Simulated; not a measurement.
**F2HOSb: one molecule under many settings**

Aim: run F2HOSb under a spread of inputs, and see what each costs and gives.

Computed with an electronic-structure code, Gaussian basis. Level: the settings change from run to run.

## (1) The relaxed structure

An earlier PBE0-D4 in a triple-zeta def2 set relaxation fixed the geometry. Sb takes a core potential in def2 sets; no spin-orbit term is included.

SMILES `[OH][Sb]([F])[F]`, 5 atoms, charge 0, spin multiplicity 1.

Atoms are counted from 1 here; the program's logs count them from 0.

Bond lengths: O1–Sb2 1.921 Å, O1–H5 0.964 Å, Sb2–F3 1.901 Å, Sb2–F4 1.901 Å. Angles: Sb2–O1–H5 114.3°, O1–Sb2–F3 96.4°, O1–Sb2–F4 96.4°, F3–Sb2–F4 92.4°.

## (2) RPA/def2-TZVPD

This run has high accuracy.

Contents of in.yaml:

```yaml
crystal:
  periodic: [false, false, false]
  atoms:
    - {symbol: O, position_ang: [-0.217212, 1.167067, -0.621532]}
    - {symbol: Sb, position_ang: [0.232594, -0.695797, -0.750268]}
    - {symbol: F, position_ang: [1.531045, -0.697458, 0.637554]}
    - {symbol: F, position_ang: [-1.130891, -1.325582, 0.414319]}
    - {symbol: H, position_ang: [-0.365538, 1.478071, 0.278427]}
basis:
  gaussian: {orbitals: def2-TZVPD}
hamiltonian: {xc: {name: HF}}
correlation: {method: rpa}
accuracy: high
```

Started as:

```console
$ dft run in.yaml --threads 2 --pin off --events-out ev --progress --plain --max-ram 4352MiB
```

Log:

```text
Functional definition: HF
  name "HF"
  cite "Fock, Z. Phys. 61, 126 (1930) doi:10.1007/BF01340294"
  parent pbe
  exchange = exact_x
  correlation = 0
3111 factors; integrals over basis functions are off by at most 3.7e-9 eV
mean field evaluation 1: about -13976.4376 eV, gradient 5.3e1 eV
mean field evaluation 2: about -13976.4951 eV, gradient 5.3e1 eV
mean field evaluation 4: about -13981.1365 eV, gradient 2.6e0 eV
mean field evaluation 8: about -13981.1803 eV, gradient 4.0e-1 eV
mean field evaluation 16: about -13981.1809 eV, gradient 2.1e-8 eV
mean field -13981.18090998 eV, -513.7989216568 hartree, gradient 2.1e-8 eV, S^2 0.000000; 0 other end points of the search recorded, 0 dependent functions left out
7 core orbitals not correlated: weight in the atoms' cores, before any rotation towards them, 1.000 or more for the frozen orbitals, at most 0.000 for the correlated occupied ones
reference -13981.18090998 eV, -513.7989216568 hartree; 18, 18 occupied and 160, 160 virtual orbitals, 3111 factors
Total energy: -14013.64534506 eV, -514.9919676411 hartree
```

It took 23 s on 2 threads of Arm Neoverse V1, shared host; peak memory 1.1 GiB.

## (3) BHLYP/ANO-RCC-VTZP

This run has D4 dispersion, high accuracy, the search for lower states set to light.

Changes to in.yaml since step 2:

```diff
@@ -9,5 +9,6 @@
 basis:
-  gaussian: {orbitals: def2-TZVPD}
-hamiltonian: {xc: {name: HF}}
-correlation: {method: rpa}
+  gaussian: {orbitals: ANO-RCC-VTZP}
+hamiltonian: {xc: {name: BHLYP}, dispersion: d4}
 accuracy: high
+scf: {lower_state_search: light}
+output: {forces: true}
```

Same command.

Log, cut to the lines that bear on the results:

```text
Functional definition: BHLYP
  name "BHLYP"
  cite "Becke, J. Chem. Phys. 98, 1372 (1993) doi:10.1063/1.464304"
  cite "Becke, Phys. Rev. A 38, 3098 (1988) doi:10.1103/PhysRevA.38.3098"
  cite "Lee, Yang & Parr, Phys. Rev. B 37, 785 (1988) doi:10.1103/PhysRevB.37.785"
[...]
3245 factors; integrals over basis functions are off by at most 4.6e-9 eV
[...]
mean field -183856.44257760 eV, -6756.5996423540 hartree, gradient 4.6e-8 eV, S^2 0.000000; 0 other end points of the search recorded, 0 dependent functions left out
[...]
reference -183856.44260380 eV, -6756.5996433170 hartree; 39, 39 occupied and 133, 133 virtual orbitals, 3245 factors
Total energy: -183856.56283167 eV, -6756.6040616096 hartree
Relativity: scalar
Atom 0 at    -0.217212     1.167067    -0.621532 Å, force    -0.002256    -0.205530     0.600084 eV/Å
Atom 1 at     0.232594    -0.695797    -0.750268 Å, force    -0.057585     0.118511     0.364053 eV/Å
Atom 2 at     1.531045    -0.697458     0.637554 Å, force    -0.275408     0.029618    -0.241337 eV/Å
Atom 3 at    -1.130891    -1.325582     0.414319 Å, force     0.267445     0.158557    -0.195544 eV/Å
Atom 4 at    -0.365538     1.478071     0.278427 Å, force     0.067804    -0.101156    -0.527257 eV/Å
Dipole moment:     0.046477    -0.028945    -0.472305 e Å
```

Wall time 4.1 min (2 threads of Arm Neoverse V1, shared host); peak memory 1.1 GiB.

Largest force 0.634 eV/Å, dipole 2.28 D.

## (4) revPBE/x2c-TZVPPall

This run has the search for lower states set to off.

Changes to in.yaml since step 3:

```diff
@@ -9,6 +9,4 @@
 basis:
-  gaussian: {orbitals: ANO-RCC-VTZP}
-hamiltonian: {xc: {name: BHLYP}, dispersion: d4}
-accuracy: high
-scf: {lower_state_search: light}
-output: {forces: true}
+  gaussian: {orbitals: x2c-TZVPPall}
+hamiltonian: {xc: {name: revPBE}}
+scf: {lower_state_search: off}
```

Launched as before.

Log, cut to the lines that bear on the results:

```text
Functional definition: revPBE
  name "revPBE"
  cite "Zhang & Yang, Phys. Rev. Lett. 80, 890 (1998) doi:10.1103/PhysRevLett.80.890"
  cite "Perdew, Burke & Ernzerhof, Phys. Rev. Lett. 77, 3865 (1996) doi:10.1103/PhysRevLett.77.3865"
[...]
1005 factors; their error is unknown
[...]
mean field -183856.70524293 eV, -6756.6092951269 hartree, gradient 4.9e-6 eV, S^2 0.000000; 0 other end points of the search recorded, 0 dependent functions left out
reference -183856.70527214 eV, -6756.6092962002 hartree; 39, 39 occupied and 128, 128 virtual orbitals, 1005 factors
Total energy: -183856.70527214 eV, -6756.6092962002 hartree
Relativity: scalar
Checks for a lower state left out: stability, starts, cluster_reference, orbital_swaps, neighbouring_geometries, increment
```

Run time: 1.6 s. Hardware: 2 threads of Arm Neoverse V1, shared host.

## (5) HF/def2-TZVP

Changes to in.yaml since step 4:

```diff
@@ -9,4 +9,4 @@
 basis:
-  gaussian: {orbitals: x2c-TZVPPall}
-hamiltonian: {xc: {name: revPBE}}
-scf: {lower_state_search: off}
+  gaussian: {orbitals: def2-TZVP}
+hamiltonian: {xc: {name: HF}}
+output: {forces: true}
```

Launched as before.

Log, cut to the lines that bear on the results:

```text
Functional definition: HF
  name "HF"
  cite "Fock, Z. Phys. 61, 126 (1930) doi:10.1007/BF01340294"
  parent pbe
[...]
1145 factors; their error is unknown
[...]
mean field -13981.09707279 eV, -513.7958406969 hartree, gradient 1.7e-5 eV, S^2 0.000000; 0 other end points of the search recorded, 0 dependent functions left out
[...]
reference -13981.09707279 eV, -513.7958406969 hartree; 25, 25 occupied and 124, 124 virtual orbitals, 1145 factors
Total energy: -13981.09707279 eV, -513.7958406969 hartree
Atom 0 at    -0.217212     1.167067    -0.621532 Å, force     0.049395    -0.600547     1.096138 eV/Å
Atom 1 at     0.232594    -0.695797    -0.750268 Å, force    -0.171018     0.348934     1.070365 eV/Å
Atom 2 at     1.531045    -0.697458     0.637554 Å, force    -0.685482     0.059635    -0.651637 eV/Å
Atom 3 at    -1.130891    -1.325582     0.414319 Å, force     0.680550     0.382916    -0.536819 eV/Å
Atom 4 at    -0.365538     1.478071     0.278427 Å, force     0.126555    -0.190937    -0.978047 eV/Å
Dipole moment:     0.044780    -0.023860    -0.466410 e Å
```

Wall time 1.8 s (2 threads of Arm Neoverse V1, shared host); peak memory 0.3 GiB.

Largest force 1.251 eV/Å, dipole 2.25 D.

## (6) r2SCANh/def2-mTZVPP

This run has finite nuclei.

Changes to in.yaml since step 5:

```diff
@@ -9,4 +9,4 @@
 basis:
-  gaussian: {orbitals: def2-TZVP}
-hamiltonian: {xc: {name: HF}}
+  gaussian: {orbitals: def2-mTZVPP, nuclear_model: gaussian}
+hamiltonian: {xc: {name: r2SCANh}}
 output: {forces: true}
```

The command is unchanged.

Log, cut to the lines that bear on the results:

```text
Functional definition: r2SCANh
  name "r2SCANh"
  cite "Bursch, Neugebauer, Ehlert & Grimme, J. Chem. Phys. 156, 134105 (2022) doi:10.1063/5.0086040"
  cite "Furness, Kaplan, Ning, Perdew & Sun, J. Phys. Chem. Lett. 11, 8208 (2020) doi:10.1021/acs.jpclett.0c02405"
  cite "Furness, Kaplan, Ning, Perdew & Sun, J. Phys. Chem. Lett. 11, 9248 (2020) doi:10.1021/acs.jpclett.0c03077"
  parent r2scan
[...]
888 factors; their error is unknown
[...]
mean field -14038.80067463 eV, -515.9164089517 hartree, gradient 2.0e-5 eV, S^2 0.000000; 0 other end points of the search recorded, 0 dependent functions left out
[...]
reference -14038.80068273 eV, -515.9164092494 hartree; 25, 25 occupied and 88, 88 virtual orbitals, 888 factors
Total energy: -14038.80068273 eV, -515.9164092494 hartree
Atom 0 at    -0.217212     1.167067    -0.621532 Å, force    -0.120947     0.512756    -0.006173 eV/Å
Atom 1 at     0.232594    -0.695797    -0.750268 Å, force     0.155811    -0.358829    -0.841161 eV/Å
Atom 2 at     1.531045    -0.697458     0.637554 Å, force     0.351983     0.001772     0.425055 eV/Å
Atom 3 at    -1.130891    -1.325582     0.414319 Å, force    -0.378662    -0.169860     0.364009 eV/Å
Atom 4 at    -0.365538     1.478071     0.278427 Å, force    -0.008185     0.014162     0.058271 eV/Å
Dipole moment:     0.035874    -0.007303    -0.406658 e Å
```

Run time: 3.5 s. Hardware: 2 threads of Arm Neoverse V1, shared host.

Largest force 0.928 eV/Å, dipole 1.96 D.

## (7) B2PLYP/x2c-TZVPPall

Options: multiplicity 3, atoms shaken by 0.08 Å, relativity set to none.

Contents of in.yaml:

```yaml
crystal:
  periodic: [false, false, false]
  atoms:
    - {symbol: O, position_ang: [-0.295966, 1.344722, -0.694305]}
    - {symbol: Sb, position_ang: [0.156957, -0.722069, -0.861707]}
    - {symbol: F, position_ang: [1.613474, -0.638727, 0.601165]}
    - {symbol: F, position_ang: [-1.179814, -1.253948, 0.344937]}
    - {symbol: H, position_ang: [-0.170018, 1.336711, 0.175189]}
basis:
  gaussian: {orbitals: x2c-TZVPPall}
magnetization: {spin_polarized: true, initial_magnetization: 2}
hamiltonian: {xc: {name: B2PLYP}, pseudopotentials: {relativity: none}}
output: {forces: true}
```

Same command.

Log, cut to the lines that bear on the results:

```text
Functional definition: B2PLYP
  name "B2PLYP"
  cite "Grimme, J. Chem. Phys. 124, 034108 (2006) doi:10.1063/1.2148954"
  cite "Becke, Phys. Rev. A 38, 3098 (1988) doi:10.1103/PhysRevA.38.3098"
  cite "Lee, Yang & Parr, Phys. Rev. B 37, 785 (1988) doi:10.1103/PhysRevB.37.785"
[...]
1266 factors; integrals over basis functions are off by at most 9.7e-4 eV
[...]
mean field -175786.66023783 eV, -6460.0406112623 hartree, gradient 1.8e-6 eV, S^2 2.019628; 6 other end points of the search recorded, 0 dependent functions left out
21 core orbitals not correlated: weight in the atoms' cores, before any rotation towards them, 1.000 or more for the frozen orbitals, at most 0.000 for the correlated occupied ones
reference -175786.66035488 eV, -6460.0406155639 hartree; 19, 17 occupied and 127, 129 virtual orbitals, 1266 factors
second order -34.95029529 eV of doubles, -0.00000000 eV of singles
[...]
WARN: the results are in doubt because the basis set is contracted for relativity, which is off
Total energy: -175796.09693461 eV, -6460.3874034726 hartree
Atom 0 at    -0.295966     1.344722    -0.694305 Å, force     0.911588    -5.800203    -6.330846 eV/Å
Atom 1 at     0.156957    -0.722069    -0.861707 Å, force    -4.409083     2.550812     9.657176 eV/Å
Atom 2 at     1.613474    -0.638727     0.601165 Å, force    -3.889815     0.482824    -3.789908 eV/Å
Atom 3 at    -1.179814    -1.253948     0.344937 Å, force     6.279745     1.906964    -5.934273 eV/Å
Atom 4 at    -0.170018     1.336711     0.175189 Å, force     1.107565     0.859604     6.397852 eV/Å
Dipole moment:     0.012429    -0.197681    -0.446122 e Å
In doubt: the basis set is contracted for relativity, which is off
```

It took 70 s on 2 threads of Arm Neoverse V1, shared host; peak memory 0.93 GiB.

Largest force 10.918 eV/Å, dipole 2.34 D, ⟨S²⟩ 2.020. The log holds a warning on this run.

## (8) RPA/def2-SVP

Options: unrestricted orbitals, coordinates scaled by 0.96.

Contents of in.yaml:

```yaml
crystal:
  periodic: [false, false, false]
  atoms:
    - {symbol: O, position_ang: [-0.208523, 1.120384, -0.596670]}
    - {symbol: Sb, position_ang: [0.223290, -0.667965, -0.720258]}
    - {symbol: F, position_ang: [1.469804, -0.669560, 0.612051]}
    - {symbol: F, position_ang: [-1.085655, -1.272559, 0.397746]}
    - {symbol: H, position_ang: [-0.350916, 1.418948, 0.267290]}
basis:
  gaussian: {orbitals: def2-SVP}
magnetization: {spin_polarized: true, initial_magnetization: 0}
hamiltonian: {xc: {name: HF}}
correlation: {method: rpa}
```

Launched as before.

Log:

```text
Functional definition: HF
  name "HF"
  cite "Fock, Z. Phys. 61, 126 (1930) doi:10.1007/BF01340294"
  parent pbe
  exchange = exact_x
  correlation = 0
767 factors; integrals over basis functions are off by at most 6.0e-4 eV
mean field evaluation 1: about -13966.3835 eV, gradient 3.2e1 eV
mean field evaluation 2: about -13966.5250 eV, gradient 3.2e1 eV
mean field evaluation 4: about -13970.1982 eV, gradient 1.4e0 eV
mean field evaluation 8: about -13970.2325 eV, gradient 2.9e-4 eV
mean field -13970.23248911 eV, -513.3965746113 hartree, gradient 1.4e-6 eV, S^2 0.000000; 0 other end points of the search recorded, 0 dependent functions left out
7 core orbitals not correlated: weight in the atoms' cores, before any rotation towards them, 1.000 or more for the frozen orbitals, at most 0.000 for the correlated occupied ones
reference -13970.23248911 eV, -513.3965746113 hartree; 18, 18 occupied and 48, 48 virtual orbitals, 767 factors
Total energy: -13989.86013181 eV, -514.1178771764 hartree
```

Wall time 1 s (2 threads of Arm Neoverse V1, shared host).

⟨S²⟩ 0.000.

## (9) wB97X-V/x2c-TZVPPall

Set apart from the defaults: multiplicity 3, coordinates scaled by 1.25.

Contents of in.yaml:

```yaml
crystal:
  periodic: [false, false, false]
  atoms:
    - {symbol: O, position_ang: [-0.271515, 1.458833, -0.776915]}
    - {symbol: Sb, position_ang: [0.290743, -0.869746, -0.937836]}
    - {symbol: F, position_ang: [1.913807, -0.871823, 0.796942]}
    - {symbol: F, position_ang: [-1.413614, -1.656978, 0.517899]}
    - {symbol: H, position_ang: [-0.456922, 1.847588, 0.348034]}
basis:
  gaussian: {orbitals: x2c-TZVPPall}
magnetization: {spin_polarized: true, initial_magnetization: 2}
hamiltonian: {xc: {name: wB97X-V}}
output: {forces: true}
```

Same command.

Log, cut to the lines that bear on the results:

```text
Functional definition: wB97X-V
  name "wB97X-V"
  cite "Mardirossian & Head-Gordon, Phys. Chem. Chem. Phys. 16, 9904 (2014) doi:10.1039/C3CP54374A"
  cite "Becke, J. Chem. Phys. 107, 8554 (1997) doi:10.1063/1.475007"
  cite "Vydrov & Van Voorhis, J. Chem. Phys. 133, 244103 (2010) doi:10.1063/1.3521275"
[...]
      + integral(e_c_pw_opposite_spin*poly(b97_u_opposite, cos0, cos1)) + vv10(b, c)
1091 factors; their error is unknown
183 factors; integrals over basis functions are off by at most 1.2e-5 eV
[...]
mean field -183845.15093842 eV, -6756.1846822679 hartree, gradient 7.8e-6 eV, S^2 2.007732; 6 other end points of the search recorded, 0 dependent functions left out
[...]
reference -183845.15093761 eV, -6756.1846822381 hartree; 40, 38 occupied and 127, 129 virtual orbitals, 1091 factors
Total energy: -183845.15093761 eV, -6756.1846822381 hartree
Relativity: scalar
Atom 0 at    -0.271515     1.458833    -0.776915 Å, force    -1.248603     3.468619     5.182220 eV/Å
Atom 1 at     0.290743    -0.869746    -0.937836 Å, force     0.484730    -3.756002     4.765548 eV/Å
Atom 2 at     1.913807    -0.871823     0.796942 Å, force    -2.587727     0.298188    -2.861317 eV/Å
Atom 3 at    -1.413614    -1.656978     0.517899 Å, force     2.601979     1.521162    -2.426282 eV/Å
Atom 4 at    -0.456922     1.847588     0.348034 Å, force     0.749621    -1.531967    -4.660168 eV/Å
Dipole moment:    -0.136266     0.921202    -0.962656 e Å
```

Run time: 63 s. Hardware: 2 threads of Arm Neoverse V1, shared host; peak memory 1.1 GiB.

Largest force 6.360 eV/Å, dipole 6.43 D, ⟨S²⟩ 2.008.

## (10) B97M-V/def2-TZVPP

Options: multiplicity 3, atoms shaken by 0.03 Å, high accuracy.

Contents of in.yaml:

```yaml
crystal:
  periodic: [false, false, false]
  atoms:
    - {symbol: O, position_ang: [-0.242303, 1.176435, -0.610236]}
    - {symbol: Sb, position_ang: [0.214861, -0.655913, -0.724226]}
    - {symbol: F, position_ang: [1.515533, -0.698200, 0.598611]}
    - {symbol: F, position_ang: [-1.137361, -1.313752, 0.406311]}
    - {symbol: H, position_ang: [-0.426024, 1.461842, 0.311602]}
basis:
  gaussian: {orbitals: def2-TZVPP}
magnetization: {spin_polarized: true, initial_magnetization: 2}
hamiltonian: {xc: {name: B97M-V}}
accuracy: high
output: {forces: true}
```

Same command.

Log, cut to the lines that bear on the results:

```text
Functional definition: B97M-V
  name "B97M-V"
  cite "Mardirossian & Head-Gordon, J. Chem. Phys. 142, 074111 (2015) doi:10.1063/1.4907719"
  cite "Becke, J. Chem. Phys. 107, 8554 (1997) doi:10.1063/1.475007"
  cite "Vydrov & Van Voorhis, J. Chem. Phys. 133, 244103 (2010) doi:10.1063/1.3521275"
  # Of w^i u^j: cxij and so on, Table III.
[...]
  gx(w, u) = cx00 + cx01*u + cx02*u^2 + (cx10 + cx11*u)*w
  gss(w, u) = css00 + css02*u^2 + css10*w + (css32*w^3 + css42*w^4)*u^2
  gos(w, u) = cos00 + cos01*u + cos03*u^3 + cos10*w + cos32*w^3*u^2
[...]
      + integral(e_c_pw_mod_opposite_spin*gos(b97_w_opposite, b97_u_opposite)) + vv10(b, c)
2788 factors; integrals over basis functions are off by at most 1.2e-8 eV
[...]
mean field -14032.59307985 eV, -515.6882840515 hartree, gradient 3.2e-8 eV, S^2 2.002898; 6 other end points of the search recorded, 0 dependent functions left out
[...]
reference -14032.59308633 eV, -515.6882842894 hartree; 26, 24 occupied and 131, 133 virtual orbitals, 2788 factors
Total energy: -14032.59308633 eV, -515.6882842894 hartree
Atom 0 at    -0.242303     1.176435    -0.610236 Å, force    -0.787971     1.923950     0.596881 eV/Å
Atom 1 at     0.214861    -0.655913    -0.724226 Å, force     0.925722    -0.083240    -3.252946 eV/Å
Atom 2 at     1.515533    -0.698200     0.598611 Å, force     0.730968    -0.729907     1.637342 eV/Å
Atom 3 at    -1.137361    -1.313752     0.406311 Å, force    -0.933581    -0.553598     1.848660 eV/Å
Atom 4 at    -0.426024     1.461842     0.311602 Å, force     0.064862    -0.557205    -0.829937 eV/Å
Dipole moment:    -0.035045     0.058685    -0.157203 e Å
```

Run time: 2.1 min. Hardware: 2 threads of Arm Neoverse V1, shared host; peak memory 1.2 GiB.

Largest force 3.383 eV/Å, dipole 0.82 D, ⟨S²⟩ 2.003.

## (11) The runs in one table

```
               level  charge  multiplicity  geometry  functions  energy (eV)     time
      RPA/def2-TZVPD       0             1   relaxed        185   -14013.645     23 s
  BHLYP/ANO-RCC-VTZP       0             1   relaxed        172  -183856.563  4.1 min
 revPBE/x2c-TZVPPall       0             1   relaxed        167  -183856.705    1.6 s
        HF/def2-TZVP       0             1   relaxed        149   -13981.097    1.8 s
 r2SCANh/def2-mTZVPP       0             1   relaxed        113   -14038.801    3.5 s
 B2PLYP/x2c-TZVPPall       0             3    shaken        167  -175796.097     70 s
        RPA/def2-SVP       0             1    scaled         73   -13989.860      1 s
wB97X-V/x2c-TZVPPall       0             3    scaled        167  -183845.151     63 s
   B97M-V/def2-TZVPP       0             3    shaken        157   -14032.593  2.1 min
```

## (12) Results

| quantity | value |
| --- | --- |
| runs | 9 |
| quickest | RPA/def2-SVP, 1 s |
| slowest | BHLYP/ANO-RCC-VTZP, 4.1 min |
| spread of total energies, same state and geometry | 169875.6 eV |
| dipole, same state and geometry | 1.96 to 2.28 D |

In words: BHLYP/ANO-RCC-VTZP took 243 times as long as RPA/def2-SVP. The jobs differ in tasks and options as well as level. Total energies at one charge and spin differ by 169876 eV between levels, so only differences within one level mean anything. Some of these runs are scalar-relativistic and others not, which shifts the totals of all-electron atoms past neon by eV; core potentials, where a basis has them, take the core out of the total altogether. At the PBE0-D4/def2-TZVP geometry and in the same state, runs without warnings or point charges leave forces up to 1.25 eV/Å (HF/def2-TZVP). At that geometry and state the dipole changes by 16 % between the lowest and highest value.
